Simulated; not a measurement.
**InP: a two-dimensional strain map**

The task, for InP: strain the cell in the xy plane and along z independently.

The COD entry's cell or inner coordinates are ideal or old and differ from later refinements, so a difference from it is no clean test against experiment.

Method: DFT PBE, scalar-relativistic, plane waves, PAW.

### Step 1. The starting structure

The structure is cubic, space group F-43m (No. 216). Conventional cell: a = 5.861 Å, b = 5.861 Å, c = 5.861 Å, α = 90.00°, β = 90.00°, γ = 90.00°. Around In (site symmetry -43m) lie 4 P at 2.54 Å. P (site symmetry -43m) has 4 In at 2.54 Å in its first shell of neighbours.

Coordinates:

```
In P
1.0
     0.00000    2.93050    2.93050
     2.93050    0.00000    2.93050
     2.93050    2.93050    0.00000
In P
1 1
Direct
  0.00000 0.00000 0.00000
  0.75000 0.75000 0.75000
```

No relaxation comes first: the listed cell is the starting point.

### Step 2. The reference cell

Reference values: F = -6353.9810 eV; pressure 3.34 GPa; largest force 0.000 eV/Å; gap on the mesh 0.72 eV. It was computed beforehand with the settings of the runs below.

### Step 3. Setting up a two-dimensional strain map

The cell is strained by p along both x and y and by q along z, with fractional coordinates fixed.

### Step 4. At p = -0.030, q = -0.030

Input file input.yaml:

```yaml
crystal:
  lattice:
    - [0.0, 2.842585, 2.842585]
    - [2.842585, 0.0, 2.842585]
    - [2.842585, 2.842585, 0.0]
  atoms:
    - { symbol: In, position: [0.0, 0.0, 0.0] }
    - { symbol: P, position: [0.75, 0.75, 0.75] }
basis:
  ecutwfc: 420
kpoints:
  mp_grid: { grid: [8, 8, 8] }
hamiltonian:
  xc: pbe
scf:
  occupations: { method: gaussian, width: 0.05 }
output:
  forces: true
  stress: true
  eigenvalues: true
```

Run with:

```sh
$ dft run input.yaml --threads 1 --pin off --max-ram 2560MiB --backend cpu --events-out ev --progress --plain --runs-dir out
```

The log of the run, cut to the lines that bear on the results:

```text
Warning: RAYON_NUM_THREADS=1 ignored (pool sized by the plan → 1); use --threads N
[...]
Pseudopotentials: kind: paw
Pseudopotential: In, paw, valence charge 13, recommended cutoff 420 eV (normal), In.paw
Pseudopotential: P, paw, valence charge 5, recommended cutoff 420 eV (normal), P.paw
Functional definition: PBE
[...]
Crystal: 2 atoms, lattice volume = 45.938 Å³
Basis set: ecut = 420 eV, 893 PW (Γ), exchange–correlation on 54×54×54 points (8 copies of the dense FFT grid, shifted against one another)
Bands: 13, of which v1, the nominal top of the filled ones, is band 9 counted from 1 (8 counted from 0)
Symmetry: 24 space group operations
Space group: F-43m (ITA 216), of the structure as read, at distance tolerance 3.6e-5 Å
[...]
SCF converged after 6 iterations
Free energy (F): -6353.784111 eV
[...]
E sigma→0 (E₀):  -6353.784111 eV
Fermi energy:    8.826995 eV
[...]
--- Forces (eV/Å), atoms counted from 1 ---
  atom   1  In    -0.00000000     0.00000000    -0.00000000
  atom   2  P      0.00000000    -0.00000000     0.00000000
[...]
--- Stress (GPa, compression-positive) ---
       11.669664       0.000000      -0.000000
        0.000000      11.669664       0.000000
       -0.000000       0.000000      11.669664
  P = ⅓ Tr σ = 11.6697 GPa (116.697 kbar)
--- Band table (eV; the first three rows and the last of 29) ---
  k-point 0: bands = ["-6.1895", "-6.1895", "-6.1895", "-5.9851", "-5.9851", "-3.9645", "8.2223", "8.2223", "8.2223", "9.4294", "12.2896", "12.2896", "12.2896"]
[...]
```

Run time: 2.1 s. Hardware: 1 thread of Arm Neoverse V1, shared host; peak memory 0.29 GiB.

### Step 5. p = -0.030, q = 0.000

Changes to input.yaml since step 4:

```diff
@@ -2,4 +2,4 @@
   lattice:
-    - [0.0, 2.842585, 2.842585]
-    - [2.842585, 0.0, 2.842585]
+    - [0.0, 2.842585, 2.9305]
+    - [2.842585, 0.0, 2.9305]
     - [2.842585, 2.842585, 0.0]
```

Run with:

```sh
$ dft run input.yaml --threads 1 --pin off --max-ram 2560MiB --backend cpu --events-out ev --progress --plain --runs-dir out
```

The log of the run, cut to the lines that bear on the results:

```text
[...]
SCF converged after 6 iterations
Free energy (F): -6353.869828 eV
[...]
E sigma→0 (E₀):  -6353.869828 eV
Fermi energy:    8.346122 eV
[...]
--- Forces (eV/Å), atoms counted from 1 ---
  atom   1  In    -0.00000000    -0.00000000     0.00000000
  atom   2  P      0.00000000    -0.00000000    -0.00000000
[...]
--- Stress (GPa, compression-positive) ---
        8.905811       0.000000       0.000000
       -0.000000       8.905811       0.000000
       -0.000000       0.000000       7.702302
  P = ⅓ Tr σ = 8.5046 GPa (85.046 kbar)
--- Band table (eV; the first three rows and the last of 59) ---
  k-point 0: bands = ["-6.5378", "-6.5241", "-6.5241", "-6.3442", "-6.3435", "-4.1521", "7.6925", "7.8510", "7.8510", "8.8395", "11.8703", "11.8703", "11.9108"]
[...]
```

It took 4.4 s on 1 thread of Arm Neoverse V1, shared host; peak memory 0.33 GiB.

### Step 6. Point p = -0.030, q = 0.030

Changes to input.yaml since step 5:

```diff
@@ -2,4 +2,4 @@
   lattice:
-    - [0.0, 2.842585, 2.9305]
-    - [2.842585, 0.0, 2.9305]
+    - [0.0, 2.842585, 3.018415]
+    - [2.842585, 0.0, 3.018415]
     - [2.842585, 2.842585, 0.0]
```

Run with:

```sh
$ dft run input.yaml --threads 1 --pin off --max-ram 2560MiB --backend cpu --events-out ev --progress --plain --runs-dir out
```

The log of the run, cut to the lines that bear on the results:

```text
Warning: RAYON_NUM_THREADS=1 ignored (pool sized by the plan → 1); use --threads N
[...]
[... 4 set-up lines as earlier in the session ...]
[...]
Crystal: 2 atoms, lattice volume = 48.779 Å³
[...]
  atom   1  In    -0.00000000    -0.00000000     0.00000000
  atom   2  P      0.00000000     0.00000000    -0.00000000
[...]
--- Stress (GPa, compression-positive) ---
        6.619978       0.000000      -0.000000
        0.000000       6.619978       0.000000
        0.000000       0.000000       3.978840
  P = ⅓ Tr σ = 5.7396 GPa (57.396 kbar)
--- Band table (eV; the first three rows and the last of 59) ---
  k-point 0: bands = ["-6.8720", "-6.8447", "-6.8447", "-6.6882", "-6.6876", "-4.3251", "7.1861", "7.5064", "7.5064", "8.2681", "11.4814", "11.4814", "11.5683"]
[...]
```

It took 4.5 s on 1 thread of Arm Neoverse V1, shared host; peak memory 0.33 GiB.

### Step 7. Point p = 0.000, q = -0.030

Changes to input.yaml since step 6:

```diff
@@ -2,5 +2,5 @@
   lattice:
-    - [0.0, 2.842585, 3.018415]
-    - [2.842585, 0.0, 3.018415]
-    - [2.842585, 2.842585, 0.0]
+    - [0.0, 2.9305, 2.842585]
+    - [2.9305, 0.0, 2.842585]
+    - [2.9305, 2.9305, 0.0]
   atoms:
```

Run with:

```sh
$ dft run input.yaml --threads 1 --pin off --max-ram 2560MiB --backend cpu --events-out ev --progress --plain --runs-dir out
```

The log of the run, cut to the lines that bear on the results:

```text
[...]
SCF converged after 6 iterations
Free energy (F): -6353.934975 eV
[...]
E sigma→0 (E₀):  -6353.934975 eV
Fermi energy:    7.875128 eV
[...]
--- Forces (eV/Å), atoms counted from 1 ---
  atom   1  In    -0.00000000     0.00000000    -0.00000000
  atom   2  P      0.00000000     0.00000000     0.00000000
[...]
--- Stress (GPa, compression-positive) ---
        5.378447       0.000000       0.000000
       -0.000000       5.378447       0.000000
       -0.000000       0.000000       6.464224
  P = ⅓ Tr σ = 5.7404 GPa (57.404 kbar)
--- Band table (eV; the first three rows and the last of 59) ---
  k-point 0: bands = ["-6.8665", "-6.8665", "-6.8541", "-6.6956", "-6.6940", "-4.3374", "7.3433", "7.3433", "7.4830", "8.2672", "11.4543", "11.4967", "11.4967"]
[...]
```

Wall time 4.4 s (1 thread of Arm Neoverse V1, shared host); peak memory 0.34 GiB.

### Step 8. At p = 0.000, q = 0.030

Changes to input.yaml since step 7:

```diff
@@ -2,4 +2,4 @@
   lattice:
-    - [0.0, 2.9305, 2.842585]
-    - [2.9305, 0.0, 2.842585]
+    - [0.0, 2.9305, 3.018415]
+    - [2.9305, 0.0, 3.018415]
     - [2.9305, 2.9305, 0.0]
```

Run with:

```sh
$ dft run input.yaml --threads 1 --pin off --max-ram 2560MiB --backend cpu --events-out ev --progress --plain --runs-dir out
```

The log of the run, cut to the lines that bear on the results:

```text
[...]
SCF converged after 6 iterations
Free energy (F): -6353.998438 eV
[...]
E sigma→0 (E₀):  -6353.998438 eV
Fermi energy:    6.926768 eV
[...]
--- Forces (eV/Å), atoms counted from 1 ---
  atom   1  In     0.00000000    -0.00000000     0.00000000
  atom   2  P     -0.00000000    -0.00000000    -0.00000000
[...]
--- Stress (GPa, compression-positive) ---
        1.672057       0.000000       0.000000
       -0.000000       1.672057      -0.000000
       -0.000000      -0.000000       0.394172
  P = ⅓ Tr σ = 1.2461 GPa (12.461 kbar)
--- Band table (eV; the first three rows and the last of 59) ---
  k-point 0: bands = ["-7.5125", "-7.5001", "-7.5001", "-7.3684", "-7.3654", "-4.6894", "6.5311", "6.6742", "6.6742", "7.1760", "10.7050", "10.7050", "10.7524"]
[...]
```

Run time: 4.6 s. Hardware: 1 thread of Arm Neoverse V1, shared host; peak memory 0.34 GiB.

### Step 9. At p = 0.030, q = -0.030

Changes to input.yaml since step 8:

```diff
@@ -2,5 +2,5 @@
   lattice:
-    - [0.0, 2.9305, 3.018415]
-    - [2.9305, 0.0, 3.018415]
-    - [2.9305, 2.9305, 0.0]
+    - [0.0, 3.018415, 2.842585]
+    - [3.018415, 0.0, 2.842585]
+    - [3.018415, 3.018415, 0.0]
   atoms:
```

Run with:

```sh
$ dft run input.yaml --threads 1 --pin off --max-ram 2560MiB --backend cpu --events-out ev --progress --plain --runs-dir out
```

The log of the run, cut to the lines that bear on the results:

```text
[...]
SCF converged after 6 iterations
Free energy (F): -6353.987480 eV
[...]
E sigma→0 (E₀):  -6353.987480 eV
Fermi energy:    6.991126 eV
[...]
--- Forces (eV/Å), atoms counted from 1 ---
  atom   1  In    -0.00000000    -0.00000000    -0.00000000
  atom   2  P      0.00000000    -0.00000000     0.00000000
[...]
--- Stress (GPa, compression-positive) ---
        0.519104       0.000000       0.000000
        0.000000       0.519104       0.000000
        0.000000       0.000000       2.679565
  P = ⅓ Tr σ = 1.2393 GPa (12.393 kbar)
--- Band table (eV; the first three rows and the last of 59) ---
  k-point 0: bands = ["-7.5035", "-7.5035", "-7.4808", "-7.3639", "-7.3560", "-4.6779", "6.5521", "6.5521", "6.8029", "7.1794", "10.6857", "10.7789", "10.7789"]
[...]
```

It took 4.5 s on 1 thread of Arm Neoverse V1, shared host; peak memory 0.34 GiB.

### Step 10. Point p = 0.030, q = 0.000

Changes to input.yaml since step 9:

```diff
@@ -2,4 +2,4 @@
   lattice:
-    - [0.0, 3.018415, 2.842585]
-    - [3.018415, 0.0, 2.842585]
+    - [0.0, 3.018415, 2.9305]
+    - [3.018415, 0.0, 2.9305]
     - [3.018415, 3.018415, 0.0]
```

Run with:

```sh
$ dft run input.yaml --threads 1 --pin off --max-ram 2560MiB --backend cpu --events-out ev --progress --plain --runs-dir out
```

The log of the run, cut to the lines that bear on the results:

```text
[...]
SCF converged after 6 iterations
Free energy (F): -6354.001817 eV
[...]
E sigma→0 (E₀):  -6354.001817 eV
Entropy (-TS):   -0.000000 eV (-0.000 meV/atom)
Fermi energy:    6.505964 eV
[...]
--- Forces (eV/Å), atoms counted from 1 ---
  atom   1  In    -0.00000000     0.00000000     0.00000000
  atom   2  P      0.00000000    -0.00000000     0.00000000
[...]
--- Stress (GPa, compression-positive) ---
       -0.946458       0.000000       0.000000
        0.000000      -0.946458       0.000000
       -0.000000       0.000000       0.211511
  P = ⅓ Tr σ = -0.5605 GPa (-5.605 kbar)
--- Band table (eV; the first three rows and the last of 59) ---
  k-point 0: bands = ["-7.8161", "-7.8161", "-7.8048", "-7.6904", "-7.6860", "-4.8566", "6.2272", "6.2272", "6.3542", "6.6577", "10.3271", "10.3758", "10.3758"]
[...]
```

Run time: 4.8 s. Hardware: 1 thread of Arm Neoverse V1, shared host; peak memory 0.34 GiB.

### Step 11. At p = 0.030, q = 0.030

Changes to input.yaml since step 10:

```diff
@@ -2,4 +2,4 @@
   lattice:
-    - [0.0, 3.018415, 2.9305]
-    - [3.018415, 0.0, 2.9305]
+    - [0.0, 3.018415, 3.018415]
+    - [3.018415, 0.0, 3.018415]
     - [3.018415, 3.018415, 0.0]
```

Run with:

```sh
$ dft run input.yaml --threads 1 --pin off --max-ram 2560MiB --backend cpu --events-out ev --progress --plain --runs-dir out
```

The log of the run, cut to the lines that bear on the results:

```text
[...]
SCF converged after 6 iterations
Free energy (F): -6353.992175 eV
[...]
E sigma→0 (E₀):  -6353.992175 eV
Entropy (-TS):   -0.000001 eV (-0.000 meV/atom)
Fermi energy:    6.046076 eV
[...]
--- Forces (eV/Å), atoms counted from 1 ---
  atom   1  In    -0.00000000     0.00000000     0.00000000
  atom   2  P      0.00000000    -0.00000000    -0.00000000
[...]
--- Stress (GPa, compression-positive) ---
       -2.113309      -0.000000      -0.000000
        0.000000      -2.113309       0.000000
        0.000000       0.000000      -2.113309
  P = ⅓ Tr σ = -2.1133 GPa (-21.133 kbar)
--- Band table (eV; the first three rows and the last of 29) ---
  k-point 0: bands = ["-8.1146", "-8.1146", "-8.1146", "-8.0020", "-8.0020", "-5.0221", "5.9250", "5.9250", "5.9250", "6.1561", "10.0023", "10.0023", "10.0023"]
[...]
```

It took 2.7 s on 1 thread of Arm Neoverse V1, shared host; peak memory 0.31 GiB.

### Step 12. At p = -0.030, q = -0.015

Changes to input.yaml since step 11:

```diff
@@ -2,5 +2,5 @@
   lattice:
-    - [0.0, 3.018415, 3.018415]
-    - [3.018415, 0.0, 3.018415]
-    - [3.018415, 3.018415, 0.0]
+    - [0.0, 2.842585, 2.8865425]
+    - [2.842585, 0.0, 2.8865425]
+    - [2.842585, 2.842585, 0.0]
   atoms:
```

Run with:

```sh
$ dft run input.yaml --threads 1 --pin off --max-ram 2560MiB --backend cpu --events-out ev --progress --plain --runs-dir out
```

The log of the run, cut to the lines that bear on the results:

```text
[...]
SCF converged after 6 iterations
Free energy (F): -6353.831370 eV
[...]
E sigma→0 (E₀):  -6353.831370 eV
Fermi energy:    8.583334 eV
[...]
--- Forces (eV/Å), atoms counted from 1 ---
  atom   1  In    -0.00000000    -0.00000000     0.00000000
  atom   2  P      0.00000000    -0.00000000     0.00000000
[...]
--- Stress (GPa, compression-positive) ---
       10.223604       0.000000       0.000000
        0.000000      10.223604       0.000000
       -0.000000       0.000000       9.656628
  P = ⅓ Tr σ = 10.0346 GPa (100.346 kbar)
--- Band table (eV; the first three rows and the last of 59) ---
  k-point 0: bands = ["-6.3655", "-6.3587", "-6.3587", "-6.1667", "-6.1661", "-4.0602", "7.9545", "8.0332", "8.0332", "9.1319", "12.0759", "12.0759", "12.0953"]
[...]
```

It took 4.4 s on 1 thread of Arm Neoverse V1, shared host; peak memory 0.33 GiB.

### Step 13. Point p = -0.030, q = 0.015

Changes to input.yaml since step 12:

```diff
@@ -2,4 +2,4 @@
   lattice:
-    - [0.0, 2.842585, 2.8865425]
-    - [2.842585, 0.0, 2.8865425]
+    - [0.0, 2.842585, 2.9744575]
+    - [2.842585, 0.0, 2.9744575]
     - [2.842585, 2.842585, 0.0]
```

Run with:

```sh
$ dft run input.yaml --threads 1 --pin off --max-ram 2560MiB --backend cpu --events-out ev --progress --plain --runs-dir out
```

The log of the run, cut to the lines that bear on the results:

```text
Warning: RAYON_NUM_THREADS=1 ignored (pool sized by the plan → 1); use --threads N
[...]
[... 4 set-up lines as earlier in the session ...]
[...]
Crystal: 2 atoms, lattice volume = 48.069 Å³
[...]
  atom   1  In    -0.00000000     0.00000000     0.00000000
  atom   2  P      0.00000000     0.00000000     0.00000000
[...]
--- Stress (GPa, compression-positive) ---
        7.707212       0.000000       0.000000
       -0.000000       7.707212       0.000000
       -0.000000       0.000000       5.808883
  P = ⅓ Tr σ = 7.0744 GPa (70.744 kbar)
--- Band table (eV; the first three rows and the last of 59) ---
  k-point 0: bands = ["-6.7065", "-6.6860", "-6.6860", "-6.5177", "-6.5175", "-4.2403", "7.4364", "7.6755", "7.6755", "8.5517", "11.6723", "11.6723", "11.7354"]
[...]
```

Wall time 5 s (1 thread of Arm Neoverse V1, shared host); peak memory 0.33 GiB.

### Step 14. Point p = -0.015, q = -0.030

Changes to input.yaml since step 13:

```diff
@@ -2,5 +2,5 @@
   lattice:
-    - [0.0, 2.842585, 2.9744575]
-    - [2.842585, 0.0, 2.9744575]
-    - [2.842585, 2.842585, 0.0]
+    - [0.0, 2.8865425, 2.842585]
+    - [2.8865425, 0.0, 2.842585]
+    - [2.8865425, 2.8865425, 0.0]
   atoms:
```

Run with:

```sh
$ dft run input.yaml --threads 1 --pin off --max-ram 2560MiB --backend cpu --events-out ev --progress --plain --runs-dir out
```

The log of the run, cut to the lines that bear on the results:

```text
[...]
SCF converged after 6 iterations
Free energy (F): -6353.873109 eV
[...]
E sigma→0 (E₀):  -6353.873109 eV
Fermi energy:    8.341824 eV
[...]
--- Forces (eV/Å), atoms counted from 1 ---
  atom   1  In    -0.00000000    -0.00000000     0.00000000
  atom   2  P      0.00000000     0.00000000    -0.00000000
[...]
--- Stress (GPa, compression-positive) ---
        8.326565       0.000000       0.000000
        0.000000       8.326565       0.000000
        0.000000       0.000000       8.864563
  P = ⅓ Tr σ = 8.5059 GPa (85.059 kbar)
--- Band table (eV; the first three rows and the last of 59) ---
  k-point 0: bands = ["-6.5331", "-6.5331", "-6.5267", "-6.3457", "-6.3457", "-4.1553", "7.7711", "7.7711", "7.8449", "8.8387", "11.8631", "11.8831", "11.8831"]
[...]
```

It took 4.8 s on 1 thread of Arm Neoverse V1, shared host; peak memory 0.33 GiB.

### Step 15. Point p = -0.015, q = 0.000

Changes to input.yaml since step 14:

```diff
@@ -2,4 +2,4 @@
   lattice:
-    - [0.0, 2.8865425, 2.842585]
-    - [2.8865425, 0.0, 2.842585]
+    - [0.0, 2.8865425, 2.9305]
+    - [2.8865425, 0.0, 2.9305]
     - [2.8865425, 2.8865425, 0.0]
```

Run with:

```sh
$ dft run input.yaml --threads 1 --pin off --max-ram 2560MiB --backend cpu --events-out ev --progress --plain --runs-dir out
```

The log of the run, cut to the lines that bear on the results:

```text
[...]
SCF converged after 6 iterations
Free energy (F): -6353.937905 eV
[...]
E sigma→0 (E₀):  -6353.937905 eV
Fermi energy:    7.840281 eV
[...]
--- Forces (eV/Å), atoms counted from 1 ---
  atom   1  In    -0.00000000    -0.00000000     0.00000000
  atom   2  P      0.00000000     0.00000000     0.00000000
[...]
--- Stress (GPa, compression-positive) ---
        5.942971      -0.000000       0.000000
        0.000000       5.942971       0.000000
       -0.000000       0.000000       5.341886
  P = ⅓ Tr σ = 5.7426 GPa (57.426 kbar)
--- Band table (eV; the first three rows and the last of 59) ---
  k-point 0: bands = ["-6.8689", "-6.8624", "-6.8624", "-6.6969", "-6.6964", "-4.3406", "7.3375", "7.4124", "7.4124", "8.2662", "11.4681", "11.4681", "11.4896"]
[...]
```

Wall time 4.6 s (1 thread of Arm Neoverse V1, shared host); peak memory 0.34 GiB.

### Step 16. Point p = -0.015, q = 0.030

Changes to input.yaml since step 15:

```diff
@@ -2,4 +2,4 @@
   lattice:
-    - [0.0, 2.8865425, 2.9305]
-    - [2.8865425, 0.0, 2.9305]
+    - [0.0, 2.8865425, 3.018415]
+    - [2.8865425, 0.0, 3.018415]
     - [2.8865425, 2.8865425, 0.0]
```

Run with:

```sh
$ dft run input.yaml --threads 1 --pin off --max-ram 2560MiB --backend cpu --events-out ev --progress --plain --runs-dir out
```

The log of the run, cut to the lines that bear on the results:

```text
Warning: RAYON_NUM_THREADS=1 ignored (pool sized by the plan → 1); use --threads N
[...]
[... 4 set-up lines as earlier in the session ...]
[...]
Crystal: 2 atoms, lattice volume = 50.300 Å³
[...]
  atom   1  In    -0.00000000    -0.00000000    -0.00000000
  atom   2  P      0.00000000    -0.00000000    -0.00000000
[...]
--- Stress (GPa, compression-positive) ---
        3.985361      -0.000000       0.000000
       -0.000000       3.985361       0.000000
       -0.000000       0.000000       2.032563
  P = ⅓ Tr σ = 3.3344 GPa (33.344 kbar)
--- Band table (eV; the first three rows and the last of 59) ---
  k-point 0: bands = ["-7.1971", "-7.1776", "-7.1776", "-7.0343", "-7.0317", "-4.5115", "6.8523", "7.0793", "7.0793", "7.7128", "11.0833", "11.0833", "11.1517"]
[...]
```

It took 5.1 s on 1 thread of Arm Neoverse V1, shared host; peak memory 0.34 GiB.

### Step 17. At p = 0.000, q = -0.015

Changes to input.yaml since step 16:

```diff
@@ -2,5 +2,5 @@
   lattice:
-    - [0.0, 2.8865425, 3.018415]
-    - [2.8865425, 0.0, 3.018415]
-    - [2.8865425, 2.8865425, 0.0]
+    - [0.0, 2.9305, 2.8865425]
+    - [2.9305, 0.0, 2.8865425]
+    - [2.9305, 2.9305, 0.0]
   atoms:
```

Run with:

```sh
$ dft run input.yaml --threads 1 --pin off --max-ram 2560MiB --backend cpu --events-out ev --progress --plain --runs-dir out
```

The log of the run, cut to the lines that bear on the results:

```text
Warning: RAYON_NUM_THREADS=1 ignored (pool sized by the plan → 1); use --threads N
[...]
[... 4 set-up lines as earlier in the session ...]
[...]
Crystal: 2 atoms, lattice volume = 49.578 Å³
[...]
  atom   1  In    -0.00000000    -0.00000000     0.00000000
  atom   2  P      0.00000000    -0.00000000    -0.00000000
[...]
--- Stress (GPa, compression-positive) ---
        4.306437       0.000000       0.000000
       -0.000000       4.306437       0.000000
        0.000000       0.000000       4.877822
  P = ⅓ Tr σ = 4.4969 GPa (44.969 kbar)
--- Band table (eV; the first three rows and the last of 59) ---
  k-point 0: bands = ["-7.0302", "-7.0302", "-7.0240", "-6.8688", "-6.8678", "-4.4307", "7.1667", "7.1667", "7.2371", "7.9869", "11.2654", "11.2874", "11.2874"]
[...]
```

Run time: 4.6 s. Hardware: 1 thread of Arm Neoverse V1, shared host; peak memory 0.34 GiB.

### Step 18. p = 0.000, q = 0.015

Changes to input.yaml since step 17:

```diff
@@ -2,4 +2,4 @@
   lattice:
-    - [0.0, 2.9305, 2.8865425]
-    - [2.9305, 0.0, 2.8865425]
+    - [0.0, 2.9305, 2.9744575]
+    - [2.9305, 0.0, 2.9744575]
     - [2.9305, 2.9305, 0.0]
```

Run with:

```sh
$ dft run input.yaml --threads 1 --pin off --max-ram 2560MiB --backend cpu --events-out ev --progress --plain --runs-dir out
```

The log of the run, cut to the lines that bear on the results:

```text
[...]
SCF converged after 6 iterations
Free energy (F): -6353.993189 eV
[...]
E sigma→0 (E₀):  -6353.993189 eV
Fermi energy:    7.138398 eV
[...]
--- Forces (eV/Å), atoms counted from 1 ---
  atom   1  In    -0.00000000     0.00000000    -0.00000000
  atom   2  P      0.00000000     0.00000000     0.00000000
[...]
--- Stress (GPa, compression-positive) ---
        2.459827      -0.000000       0.000000
        0.000000       2.459827       0.000000
        0.000000       0.000000       1.840685
  P = ⅓ Tr σ = 2.2534 GPa (22.534 kbar)
--- Band table (eV; the first three rows and the last of 59) ---
  k-point 0: bands = ["-7.3531", "-7.3469", "-7.3469", "-7.2049", "-7.2036", "-4.6065", "6.7612", "6.8324", "6.8324", "7.4416", "10.8919", "10.8919", "10.9150"]
[...]
```

Run time: 5 s. Hardware: 1 thread of Arm Neoverse V1, shared host; peak memory 0.34 GiB.

(Part 1 of 2 ends here.)
